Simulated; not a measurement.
# W3N4: one candidate structure

Where does W3N4 go from the start given, structure reported for this formula (Pm-3m, No. 221)?

Computed with an electronic-structure code (DFT PBE, scalar-relativistic, plane waves, PAW, unless a step's input says otherwise).

1 further run of the same task is left out (set aside as unsound or not needed).

## Step 1: The starting structure

Symmetry: Pm-3m, No. 221, cubic system. The conventional cell has a = 4.122 Å, b = 4.122 Å, c = 4.122 Å, α = 90.00°, β = 90.00°, γ = 90.00°. W (site symmetry 4/mmm) is surrounded by 6 N at 2.06 Å. N (site symmetry m-3m) has 6 W at 2.06 Å as nearest neighbours. N (site symmetry 4/mmm) is surrounded by 4 W at 2.06 Å.

Coordinates:

```cif
data_structure
_symmetry_space_group_name_H-M 'P 1'
_symmetry_Int_Tables_number 1
_cell_length_a 4.1220
_cell_length_b 4.1220
_cell_length_c 4.1220
_cell_angle_alpha 90.000
_cell_angle_beta 90.000
_cell_angle_gamma 90.000
_cell_volume 70.04
loop_
_atom_site_label
_atom_site_type_symbol
_atom_site_fract_x
_atom_site_fract_y
_atom_site_fract_z
_atom_site_occupancy
W1 W 0.50000 0.50000 0.00000 1
W2 W 0.00000 0.50000 0.50000 1
W3 W 0.50000 0.00000 0.50000 1
N1 N 0.50000 0.50000 0.50000 1
N2 N 0.50000 0.00000 0.00000 1
N3 N 0.00000 0.50000 0.00000 1
N4 N 0.00000 0.00000 0.50000 1
```

## Step 2: A first look at the start

input.yaml reads:

```yaml
crystal:
  lattice:
    - [4.122, 0.0, 0.0]
    - [0.0, 4.122, 0.0]
    - [0.0, 0.0, 4.122]
  atoms:
    - { symbol: W, position: [0.5, 0.5, 0.0] }
    - { symbol: W, position: [0.0, 0.5, 0.5] }
    - { symbol: W, position: [0.5, 0.0, 0.5] }
    - { symbol: "N", position: [0.5, 0.5, 0.5] }
    - { symbol: "N", position: [0.5, 0.0, 0.0] }
    - { symbol: "N", position: [0.0, 0.5, 0.0] }
    - { symbol: "N", position: [0.0, 0.0, 0.5] }
basis:
  ecutwfc: 420
kpoints:
  mp_grid: { grid: [4, 4, 4] }
hamiltonian:
  xc: pbe
scf:
  occupations: { method: gaussian, width: 0.1 }
  lower_state_search: "off"
output:
  forces: true
  stress: true
  eigenvalues: true
```

Started as:

```sh
$ dft run input.yaml --threads 1 --pin off --max-ram 2560MiB --backend cpu --events-out ev --progress --plain --runs-dir out
```

What it wrote (excerpt; [...] marks lines left out):

```text
[...]
SCF converged after 6 iterations
Free energy (F): -32690.025942 eV
[...]
E sigma→0 (E₀):  -32690.011743 eV
Entropy (-TS):   -0.028396 eV (-4.057 meV/atom)
Fermi energy:    20.714031 eV
[...]
--- Forces (eV/Å), atoms counted from 1 ---
  atom   1  W     -0.00000000    -0.00000000    -0.00000000
  atom   2  W      0.00000000    -0.00000000    -0.00000000
  atom   3  W     -0.00000000    -0.00000000    -0.00000000
  atom   4  N      0.00000000    -0.00000000    -0.00000000
  atom   5  N     -0.00000000    -0.00000000     0.00000000
  atom   6  N      0.00000000     0.00000000     0.00000000
  atom   7  N      0.00000000    -0.00000000    -0.00000000
[...]
--- Stress (GPa, compression-positive) ---
       28.572136       0.000000       0.000000
        0.000000      28.572136       0.000000
        0.000000       0.000000      28.572136
  P = ⅓ Tr σ = 28.5721 GPa (285.721 kbar)
--- Band table (eV; the first three rows and the last of 10) ---
[...]
```

It took 3.2 s on 1 thread of Arm Neoverse N1, shared host; peak memory 0.31 GiB.

Read-out: pressure 28.6 GPa, largest force 0.00 eV/Å, gap on this mesh none (metal). Stress or forces are large, so a loose relaxation on a coarse mesh comes first.

## Step 3: A loose first relaxation

Changes to input.yaml since step 2:

```diff
@@ -26 +26,6 @@
   eigenvalues: true
+relax:
+  adjacent_minimum: "off"
+  f_tol: 0.04
+  max_steps: 70
+  cell: { stress_tol: 0.4 }
```

Started as:

```sh
$ dft run input.yaml --threads 1 --pin off --max-ram 2560MiB --backend cpu --events-out ev --progress --plain --runs-dir out
```

What it wrote:

```text
Warning: RAYON_NUM_THREADS=1 ignored (pool sized by the plan → 1); use --threads N
Engine: dft, aarch64-unknown-linux-gnu
Pseudopotentials: kind: paw
Pseudopotential: W, paw, valence charge 14, recommended cutoff 420 eV (normal), W.paw
Pseudopotential: N, paw, valence charge 5, recommended cutoff 420 eV (normal), N.paw
Functional definition: PBE
  parameter kappa = 0.804
  parameter beta = 0.06672455060314922
  exchange = pbe_x(kappa = kappa, mu = beta*pi^2/3)
  correlation = pbe_c(beta = beta)
Crystal: 7 atoms, lattice volume = 70.036 Å³
Basis set: ecut = 420 eV, 1357 PW (Γ), exchange–correlation on 60×60×60 points (8 copies of the dense FFT grid, shifted against one another)
Bands: 38, of which v1, the nominal top of the filled ones, is band 31 counted from 1 (30 counted from 0)
Symmetry: 48 space group operations
Space group: Pm-3m (ITA 221), of the structure as read, at distance tolerance 4.1e-5 Å
k-points: 10 of 64
Non-local potential: W, projectors of the file, l = 0: 3, l = 1: 2, l = 2: 2, l = 3: 1
Non-local potential: N, projectors of the file, l = 0: 2, l = 1: 2, l = 2: 1
PAW form: soft (Blöchl's): semilocal exchange-correlation on the pseudo side does not see the compensation charge
PAW one-centre angular grid: W, 590 points (default); XC on 64 Gauss nodes
PAW one-centre angular grid: N, 110 points (default); XC on 64 Gauss nodes
Initial density: superposition of atomic densities (neutral atoms: chi_scale 0, normalization atom), corrected by the library's trained network
Initial wavefunctions: pseudopotential atomic-orbital guess
Functional: x = pbe(κ = 0.804, μ = 0.2195149727645171), c = pbe(β = 0.06672455060314922)
SCF iter   1: F=—  HF=-32690.036417 eV  |F-HF|=—  |Δ(HF+E_count)|=         —  Δρ=1.10e-2  dr2=6.15e-2  ethr=1.77e-3  ⟨swp⟩=6.9  Hψ=1614  notcnv=0
preconditioner: auto → LDOS  [metal: Δε(μ)=0.065 eV  Ē_g=9.647 eV  σ=0.100 eV  W_gap=0.35  n_scr=26 (ndim 8)  ℏωp=27.4 eV  f_vac=0.017  D(μ)=6.08/eV (n_scr^D=80)  β→1.0]
SCF iter   2: F=—  HF=-32690.026872 eV  |F-HF|=—  |Δ(HF+E_count)|=   9.55e-3  Δρ=4.16e-3  dr2=6.41e-3  ethr=9.91e-5  ⟨swp⟩=2.6  Hψ=743  notcnv=0  defer=4
SCF iter   3: F=—  HF=-32690.025354 eV  |F-HF|=—  |Δ(HF+E_count)|=   1.52e-3  Δρ=7.82e-4  dr2=3.42e-4  ethr=1.03e-5  ⟨swp⟩=2.6  Hψ=695  notcnv=0  defer=4
SCF iter   4: F=—  HF=-32690.025360 eV  |F-HF|=—  |Δ(HF+E_count)|=   5.99e-6  Δρ=2.02e-4  dr2=2.52e-5  ethr=5.52e-7  ⟨swp⟩=2.3  Hψ=591  notcnv=0  defer=4
SCF iter   5: F=—  HF=-32690.025942 eV  |F-HF|=—  |Δ(HF+E_count)|=   5.81e-4  Δρ=4.42e-5  dr2=7.93e-7  ethr=4.06e-8  ⟨swp⟩=2.0  Hψ=569  notcnv=0  defer=4
SCF iter   6: F=-32690.025942 eV  HF=-32690.025942 eV  |F-HF|=1.05e-8  |Δ(HF+E_count)|=   3.42e-9  Δρ=6.40e-6  dr2=2.01e-8  ethr=1.61e-10  ⟨swp⟩=10.1  Hψ=1833  notcnv=0
SCF 1 converged in 6 iterations: F = -32690.025942 eV  dr2 = 2.01e-8
relax step   1: F+E_penalty+E_count = -32690.02594172 eV  Δ(F+E_penalty+E_count) = +0.000e0 eV  max|allowed force component| = 4.230e-29 eV/Å  Δτ_max = 0.0000 Å  P = +28.572 GPa  Ω = 70.036 Å³  (6 SCF iters, dr2 threshold 1.00e-7 eV, accepted)
Crystal: 7 atoms, lattice volume = 76.030 Å³
Basis set: ecut = 420 eV, 1503 PW (Γ), exchange–correlation on 60×60×60 points (8 copies of the dense FFT grid, shifted against one another)
Initial density: handed on by an earlier stage of this run
Initial wavefunctions: those handed on with the density
iter 1 solved again at ethr=4.78e-4 eV; its pass at ethr=3.10e-3 eV (dr2=2.97e-1 eV) is discarded
SCF iter   1: F=—  HF=-32690.490378 eV  |F-HF|=—  |Δ(HF+E_count)|=         —  Δρ=1.98e-2  dr2=3.09e-1  ethr=4.78e-4  ⟨swp⟩=1.6  Hψ=1927  notcnv=0
preconditioner: auto → LDOS  [metal: Δε(μ)=0.026 eV  Ē_g=8.971 eV  σ=0.100 eV  W_gap=0.14  n_scr=26 (ndim 8)  ℏωp=26.3 eV  f_vac=0.025  D(μ)=7.14/eV (n_scr^D=80)  β→1.0]
SCF iter   2: F=—  HF=-32690.418743 eV  |F-HF|=—  |Δ(HF+E_count)|=   7.16e-2  Δρ=6.79e-3  dr2=1.49e-2  ethr=4.78e-4  ⟨swp⟩=2.0  Hψ=632  notcnv=0
SCF iter   3: F=—  HF=-32690.416030 eV  |F-HF|=—  |Δ(HF+E_count)|=   2.71e-3  Δρ=1.75e-3  dr2=2.51e-3  ethr=2.40e-5  ⟨swp⟩=2.0  Hψ=596  notcnv=0
SCF iter   4: F=—  HF=-32690.415670 eV  |F-HF|=—  |Δ(HF+E_count)|=   3.60e-4  Δρ=5.20e-4  dr2=1.85e-4  ethr=4.05e-6  ⟨swp⟩=2.3  Hψ=526  notcnv=0
SCF iter   5: F=—  HF=-32690.416113 eV  |F-HF|=—  |Δ(HF+E_count)|=   4.43e-4  Δρ=8.88e-5  dr2=6.18e-6  ethr=2.98e-7  ⟨swp⟩=2.0  Hψ=557  notcnv=0
SCF iter   6: F=-32690.416112 eV  HF=-32690.416112 eV  |F-HF|=1.92e-8  |Δ(HF+E_count)|=   7.28e-7  Δρ=1.47e-5  dr2=1.03e-7  ethr=1.13e-9  ⟨swp⟩=8.1  Hψ=1790  notcnv=0
SCF 2 converged in 6 iterations: F = -32690.416112 eV  dr2 = 1.03e-7
relax step   2: F+E_penalty+E_count = -32690.41611226 eV  Δ(F+E_penalty+E_count) = -3.902e-1 eV  max|allowed force component| = 3.293e-29 eV/Å  Δτ_max = 0.0000 Å  P = -4.322 GPa  Ω = 76.030 Å³  energy of the carried Pulay correction = -1.988e-2 eV  (6 SCF iters, dr2 threshold 7.00e-7 eV, accepted)
Crystal: 7 atoms, lattice volume = 75.184 Å³
Basis set: ecut = 420 eV, 1419 PW (Γ), exchange–correlation on 60×60×60 points (8 copies of the dense FFT grid, shifted against one another)
iter 1 solved again at ethr=8.39e-6 eV; its pass at ethr=3.10e-3 eV (dr2=5.20e-3 eV) is discarded
SCF iter   1: F=—  HF=-32690.432255 eV  |F-HF|=—  |Δ(HF+E_count)|=         —  Δρ=2.46e-3  dr2=4.70e-3  ethr=8.39e-6  ⟨swp⟩=2.0  Hψ=1849  notcnv=0
preconditioner: auto → LDOS  [metal: Δε(μ)=0.056 eV  Ē_g=9.136 eV  σ=0.100 eV  W_gap=0.30  n_scr=26 (ndim 8)  ℏωp=26.4 eV  f_vac=0.018  D(μ)=6.75/eV (n_scr^D=80)  β→1.0]
SCF iter   2: F=—  HF=-32690.431159 eV  |F-HF|=—  |Δ(HF+E_count)|=   1.10e-3  Δρ=8.46e-4  dr2=2.30e-4  ethr=7.58e-6  ⟨swp⟩=2.0  Hψ=564  notcnv=0
SCF iter   3: F=—  HF=-32690.431605 eV  |F-HF|=—  |Δ(HF+E_count)|=   4.46e-4  Δρ=2.26e-4  dr2=4.34e-5  ethr=3.71e-7  ⟨swp⟩=2.0  Hψ=568  notcnv=0
SCF iter   4: F=—  HF=-32690.431599 eV  |F-HF|=—  |Δ(HF+E_count)|=   6.10e-6  Δρ=6.68e-5  dr2=2.89e-6  ethr=6.99e-8  ⟨swp⟩=2.4  Hψ=547  notcnv=0
SCF iter   5: F=-32690.431598 eV  HF=-32690.431598 eV  |F-HF|=8.40e-8  |Δ(HF+E_count)|=   5.97e-7  Δρ=1.15e-5  dr2=1.09e-7  ethr=1.13e-9  ⟨swp⟩=7.2  Hψ=1667  notcnv=0
SCF 3 converged in 5 iterations: F = -32690.431598 eV  dr2 = 1.09e-7
relax step   3: F+E_penalty+E_count = -32690.43159817 eV  Δ(F+E_penalty+E_count) = -1.549e-2 eV  max|allowed force component| = 3.738e-30 eV/Å  Δτ_max = 0.0000 Å  P = -0.485 GPa  Ω = 75.184 Å³  energy of the carried Pulay correction = -1.718e-2 eV  (5 SCF iters, dr2 threshold 7.00e-7 eV, accepted)
Crystal: 7 atoms, lattice volume = 75.082 Å³
iter 1 solved again at ethr=1.26e-7 eV; its pass at ethr=3.10e-3 eV (dr2=7.84e-5 eV) is discarded
SCF iter   1: F=—  HF=-32690.431599 eV  |F-HF|=—  |Δ(HF+E_count)|=         —  Δρ=3.05e-4  dr2=7.22e-5  ethr=1.26e-7  ⟨swp⟩=2.0  Hψ=1811  notcnv=0
preconditioner: auto → LDOS  [metal: Δε(μ)=0.053 eV  Ē_g=9.139 eV  σ=0.100 eV  W_gap=0.29  n_scr=26 (ndim 8)  ℏωp=26.4 eV  f_vac=0.021  D(μ)=6.76/eV (n_scr^D=80)  β→1.0]
SCF iter   2: F=—  HF=-32690.432086 eV  |F-HF|=—  |Δ(HF+E_count)|=   4.87e-4  Δρ=1.04e-4  dr2=3.53e-6  ethr=1.17e-7  ⟨swp⟩=2.0  Hψ=564  notcnv=0
SCF iter   3: F=—  HF=-32690.432086 eV  |F-HF|=—  |Δ(HF+E_count)|=   6.65e-7  Δρ=3.03e-5  dr2=7.60e-7  ethr=9.49e-10  ⟨swp⟩=6.6  Hψ=1664  notcnv=0
SCF iter   4: F=-32690.432086 eV  HF=-32690.432086 eV  |F-HF|=4.98e-8  |Δ(HF+E_count)|=   1.12e-7  Δρ=9.55e-6  dr2=6.44e-8  ethr=9.49e-10  ⟨swp⟩=4.0  Hψ=1199  notcnv=0
SCF 4 converged in 4 iterations: F = -32690.432086 eV  dr2 = 6.44e-8
relax step   4: F+E_penalty+E_count = -32690.43208561 eV  Δ(F+E_penalty+E_count) = -4.874e-4 eV  max|allowed force component| = 1.865e-29 eV/Å  Δτ_max = 0.0000 Å  P = -0.003 GPa  Ω = 75.082 Å³  energy of the carried Pulay correction = -1.685e-2 eV  (4 SCF iters, dr2 threshold 5.88e-7 eV, accepted)
Initial wavefunctions: pseudopotential atomic-orbital guess (no wavefunctions were taken with the density)
iter 1 solved again at ethr=7.36e-8 eV; its pass at ethr=3.10e-3 eV (dr2=4.56e-5 eV) is discarded
SCF iter   1: F=—  HF=-32690.454591 eV  |F-HF|=—  |Δ(HF+E_count)|=         —  Δρ=5.42e-4  dr2=3.58e-5  ethr=7.36e-8  ⟨swp⟩=4.0  Hψ=2728  notcnv=0
preconditioner: auto → LDOS  [metal: Δε(μ)=0.053 eV  Ē_g=9.138 eV  σ=0.100 eV  W_gap=0.29  n_scr=26 (ndim 8)  ℏωp=26.4 eV  f_vac=0.021  D(μ)=6.76/eV (n_scr^D=80)  β→1.0]
SCF iter   2: F=—  HF=-32690.455345 eV  |F-HF|=—  |Δ(HF+E_count)|=   7.54e-4  Δρ=1.38e-4  dr2=9.19e-6  ethr=5.77e-8  ⟨swp⟩=2.0  Hψ=571  notcnv=0
SCF iter   3: F=—  HF=-32690.455353 eV  |F-HF|=—  |Δ(HF+E_count)|=   8.80e-6  Δρ=1.81e-5  dr2=7.61e-8  ethr=1.48e-8  ⟨swp⟩=2.0  Hψ=559  notcnv=0
SCF iter   4: F=—  HF=-32690.455346 eV  |F-HF|=—  |Δ(HF+E_count)|=   7.47e-6  Δρ=3.84e-6  dr2=1.01e-8  ethr=7.23e-12  ⟨swp⟩=8.3  Hψ=1838  notcnv=0
SCF iter   5: F=-32690.455346 eV  HF=-32690.455346 eV  |F-HF|=9.31e-10  |Δ(HF+E_count)|=   1.40e-9  Δρ=1.17e-6  dr2=1.13e-9  ethr=7.23e-12  ⟨swp⟩=4.8  Hψ=1295  notcnv=0
SCF 5 converged in 5 iterations: F = -32690.455346 eV  dr2 = 1.13e-9
relax step   5: F+E_penalty+E_count = -32690.45534595 eV  Δ(F+E_penalty+E_count) = -2.326e-2 eV  max|allowed force component| = 7.231e-30 eV/Å  Δτ_max = 0.0000 Å  P = +0.450 GPa  Ω = 75.082 Å³  stress off target by 4.50e-1 GPa  SCF on the basis re-selected at this cell (its energy is not comparable with the rows above)  (5 SCF iters)
basis re-selected at this cell: Δ(F+E_penalty+E_count) = -2.326e-2 eV, ΔP = +0.454 GPa vs the last step (what re-selecting the basis moved, of the pressure what is left beyond the Pulay correction that the steps carried, after the strain that the cell walked since its last selection, with what the two solves' SCF thresholds leave and, on support functions, any second-order correction that the steps lacked; it is no measure of the basis error at this ecutwfc). This SCF's stress stands 4.50e-1 GPa from its target on what of the cell is left free (relax.cell.stress_tol is 4.00e-1 GPa) and its largest allowed force component is 7.23e-30 eV/Å (relax.f_tol is 4.00e-2 eV/Å): not within both, so this SCF does not close the relaxation
Crystal: 7 atoms, lattice volume = 75.178 Å³
iter 1 solved again at ethr=1.22e-7 eV; its pass at ethr=3.10e-3 eV (dr2=7.54e-5 eV) is discarded
SCF iter   1: F=—  HF=-32690.454644 eV  |F-HF|=—  |Δ(HF+E_count)|=         —  Δρ=2.95e-4  dr2=6.79e-5  ethr=1.22e-7  ⟨swp⟩=2.0  Hψ=1808  notcnv=0
preconditioner: auto → LDOS  [metal: Δε(μ)=0.052 eV  Ē_g=9.127 eV  σ=0.100 eV  W_gap=0.28  n_scr=26 (ndim 8)  ℏωp=26.4 eV  f_vac=0.021  D(μ)=6.79/eV (n_scr^D=80)  β→1.0]
SCF iter   2: F=—  HF=-32690.455155 eV  |F-HF|=—  |Δ(HF+E_count)|=   5.11e-4  Δρ=1.05e-4  dr2=3.58e-6  ethr=1.09e-7  ⟨swp⟩=2.0  Hψ=564  notcnv=0
SCF iter   3: F=-32690.455154 eV  HF=-32690.455154 eV  |F-HF|=3.78e-7  |Δ(HF+E_count)|=   7.71e-7  Δρ=2.39e-5  dr2=4.67e-7  ethr=8.18e-10  ⟨swp⟩=6.5  Hψ=1700  notcnv=0
SCF 6 converged in 3 iterations: F = -32690.455154 eV  dr2 = 4.67e-7
relax step   6: F+E_penalty+E_count = -32690.45515370 eV  Δ(F+E_penalty+E_count) = +1.922e-4 eV  max|allowed force component| = 7.081e-30 eV/Å  Δτ_max = 0.0000 Å  P = +0.008 GPa  Ω = 75.178 Å³  energy of the carried Pulay correction = -3.287e-4 eV  (3 SCF iters, dr2 threshold 5.07e-7 eV, accepted)
iter 1 solved again at ethr=5.29e-8 eV; its pass at ethr=3.10e-3 eV (dr2=3.28e-5 eV) is discarded
SCF iter   1: F=—  HF=-32690.454632 eV  |F-HF|=—  |Δ(HF+E_count)|=         —  Δρ=3.33e-5  dr2=9.47e-7  ethr=5.29e-8  ⟨swp⟩=4.1  Hψ=2777  notcnv=0
preconditioner: auto → LDOS  [metal: Δε(μ)=0.052 eV  Ē_g=9.128 eV  σ=0.100 eV  W_gap=0.29  n_scr=26 (ndim 8)  ℏωp=26.4 eV  f_vac=0.021  D(μ)=6.79/eV (n_scr^D=80)  β→1.0]
SCF iter   2: F=—  HF=-32690.455154 eV  |F-HF|=—  |Δ(HF+E_count)|=   5.22e-4  Δρ=1.73e-5  dr2=1.11e-7  ethr=1.53e-9  ⟨swp⟩=2.9  Hψ=758  notcnv=0
SCF iter   3: F=-32690.455154 eV  HF=-32690.455154 eV  |F-HF|=1.72e-9  |Δ(HF+E_count)|=   9.10e-9  Δρ=4.00e-6  dr2=3.23e-9  ethr=7.23e-12  ⟨swp⟩=6.5  Hψ=1972  notcnv=0
SCF 7 converged in 3 iterations: F = -32690.455154 eV  dr2 = 3.23e-9
relax step   7: F+E_penalty+E_count = -32690.45515400 eV  Δ(F+E_penalty+E_count) = -3.020e-7 eV  max|allowed force component| = 1.084e-29 eV/Å  Δτ_max = 0.0000 Å  P = +0.010 GPa  Ω = 75.178 Å³  stress off target by 9.78e-3 GPa  SCF on the basis re-selected at this cell (its energy is not comparable with the rows above)  (3 SCF iters)
basis re-selected at this cell: Δ(F+E_penalty+E_count) = -3.020e-7 eV, ΔP = +0.001 GPa vs the last step (what re-selecting the basis moved, of the pressure what is left beyond the Pulay correction that the steps carried, after the strain that the cell walked since its last selection, with what the two solves' SCF thresholds leave and, on support functions, any second-order correction that the steps lacked; it is no measure of the basis error at this ecutwfc). This SCF's stress stands 9.78e-3 GPa from its target on what of the cell is left free (relax.cell.stress_tol is 4.00e-1 GPa) and its largest allowed force component is 1.08e-29 eV/Å (relax.f_tol is 4.00e-2 eV/Å): within both
SCF converged after 3 iterations
Free energy (F): -32690.455154 eV
Harris-Foulkes:  -32690.455154 eV  (|F-HF|=1.72e-9)
Internal energy: -32690.421230 eV  (E = F + TS)
E sigma→0 (E₀):  -32690.438192 eV
Entropy (-TS):   -0.033924 eV (-4.846 meV/atom)
Fermi energy:    18.999824 eV
--- Per-component energies (eV) ---
  E_band       = -297.859274
  E_kinetic    = 1878.484647
  E_local      = -2986.771097  (includes V_loc(G=0)·N_el)
  E_nonlocal   = 181.592001
  E_hartree    = 1050.699823
  E_xc         = -1040.947591
  E_vxc        = -1021.787584  (∫ρ·V_xc dr)
  E_paw        = -26195.885646  (= ΣΔE_a)
  E_vpaw       = -450.776606  (= ΣTr[D̂ρ^β])
  E_aug_tail   = 0.000321  (compensation charges beyond the density's cutoff)
  E_ewald      = -5577.593688
  E_smearing   = -0.033924  (= −TS)
  E_closure    = 0.000000  (closes the sum)
  Σ components = -32690.455154   (vs F -32690.455154, Δ=0.00e0)
--- Forces (eV/Å), atoms counted from 1 ---
  atom   1  W     -0.00000000     0.00000000    -0.00000000
  atom   2  W      0.00000000    -0.00000000     0.00000000
  atom   3  W     -0.00000000    -0.00000000     0.00000000
  atom   4  N     -0.00000000     0.00000000    -0.00000000
  atom   5  N      0.00000000    -0.00000000    -0.00000000
  atom   6  N      0.00000000     0.00000000    -0.00000000
  atom   7  N      0.00000000     0.00000000     0.00000000
  max |Σ_I F_I| component: 1.72e-29 eV/Å
--- Stress (GPa, compression-positive) ---
        0.009782      -0.000000      -0.000000
       -0.000000       0.009782      -0.000000
       -0.000000      -0.000000       0.009782
  P = ⅓ Tr σ = 0.0098 GPa (0.098 kbar)
--- Band table (eV; the first three rows and the last of 10) ---
  k-point 0: bands = ["-56.8887", "-56.8249", "-56.8249", "-21.5174", "-21.5174", "-21.5174", "-21.0371", "-21.0371", "-21.0371", "-20.9322", "-20.9322", "-20.9322", "-0.5589", "1.6516", "2.6687", "2.6687", "12.3228", "12.3228", "12.3228", "13.4439", "13.4439", "13.4439", "14.6384", "14.6384", "14.6384", "15.3629", "15.3629", "15.3629", "16.7092", "16.7092", "16.7092", "17.9951", "17.9951", "17.9951", "18.5164", "18.5164", "20.1619", "21.3928"]
  k-point 1: bands = ["-56.8806", "-56.8330", "-56.8248", "-21.4808", "-21.4808", "-21.4577", "-21.0521", "-21.0521", "-21.0452", "-21.0171", "-20.9556", "-20.9556", "-0.1499", "1.9732", "2.6818", "3.0773", "10.9774", "12.0658", "12.0658", "12.5512", "12.8283", "12.8283", "13.2825", "13.6064", "15.0677", "15.0677", "15.7358", "15.7358", "15.8485", "16.4449", "16.4449", "17.6065", "18.6724", "19.4513", "19.4513", "20.6580", "20.9183", "20.9183"]
  k-point 2: bands = ["-56.8674", "-56.8461", "-56.8248", "-21.4369", "-21.4369", "-21.3586", "-21.1410", "-21.0802", "-21.0802", "-21.0533", "-20.9731", "-20.9731", "0.3311", "2.3285", "2.6943", "3.5662", "9.7988", "11.0098", "11.7295", "11.8295", "11.8295", "12.5500", "12.5500", "13.7963", "15.0847", "15.0847", "15.2040", "15.2040", "15.5158", "17.2069", "18.7910", "18.7910", "18.7966", "18.9791", "18.9791", "20.7264", "20.7264", "21.0690"]
  k-point 9: bands = ["-56.8460", "-56.8460", "-56.8460", "-21.8938", "-21.3519", "-21.3519", "-21.3519", "-21.0697", "-21.0697", "-20.8275", "-20.8275", "-20.8275", "2.1573", "4.1445", "4.1445", "4.1445", "8.1578", "8.1578", "8.1578", "10.4279", "11.1459", "11.1459", "11.1459", "11.2901", "11.2901", "11.2901", "16.0164", "16.0164", "19.8557", "19.8557", "19.8557", "20.3775", "20.3775", "20.3775", "21.2912", "21.2912", "21.5888", "24.1668"]
--- Relaxed structure (5 steps of the walk, 5 accepted, 2 SCFs on fresh bases) ---
  F+E_penalty+E_count = -32690.45515400 eV   max|allowed force component| = 1.084e-29 eV/Å   (the final SCF, on the basis selected at the relaxed cell)
  cell:  # Å, volume = 75.1777 Å³
    - [4.220490701393221, 7.021619588911798e-34, -2.31512828731549e-33]
    - [7.021619588911798e-34, 4.220490701393221, 0.0]
    - [-1.8015469688122268e-33, 0.0, 4.220490701393221]
  atoms:
    - { symbol: W, position: [0.5, 0.5, 3.4764279223055977e-37] }
    - { symbol: W, position: [4.310770623657188e-36, 0.5, 0.5] }
    - { symbol: W, position: [0.5, 5.2146418835755706e-37, 0.5] }
    - { symbol: N, position: [0.5, 0.5, 0.5] }
    - { symbol: N, position: [0.5, -2.155385311826477e-36, -1.3905711689380618e-37] }
    - { symbol: N, position: [2.363970987164984e-36, 0.5, -6.257570260128786e-37] }
    - { symbol: N, position: [4.171713506763724e-37, -4.519356298914936e-37, 0.5] }
```

It took 24 s on 1 thread of Arm Neoverse N1, shared host; peak memory 0.33 GiB.

The steps of the relaxation:

```
step  energy from step 1 (eV/cell)  largest force component (eV/Å)  pressure (GPa)  volume (Å³)
   1                        0.0000                          0.0000           28.57        70.04
   2                       -0.3902                          0.0000           -4.32        76.03
   3                       -0.4057                          0.0000           -0.49        75.18
   4                       -0.4061                          0.0000            0.00        75.08
   5                       -0.4294                          0.0000            0.45        75.08
   6                       -0.4292                          0.0000            0.01        75.18
   7                       -0.4292                          0.0000            0.01        75.18
```

Step 1 is the start. Steps 5, 7 each repeat the geometry before them on a plane-wave basis chosen anew, so the energy can jump there without any move.

|  | before | after | change |
| --- | --- | --- | --- |
| a (Å) | 4.122 | 4.220 | +2.4 % |
| b (Å) | 4.122 | 4.220 | +2.4 % |
| c (Å) | 4.122 | 4.220 | +2.4 % |
| volume (Å³/atom) | 10.01 | 10.74 | +7.3 % |
| shortest distance (Å) | 2.061 | 2.110 | +2.4 % |
| space group (0.01 Å) | Pm-3m | Pm-3m | same |

Forces and stress were held to the start's 48 operations: a distortion of lower symmetry was not tested.

[end of part 1 of 2]
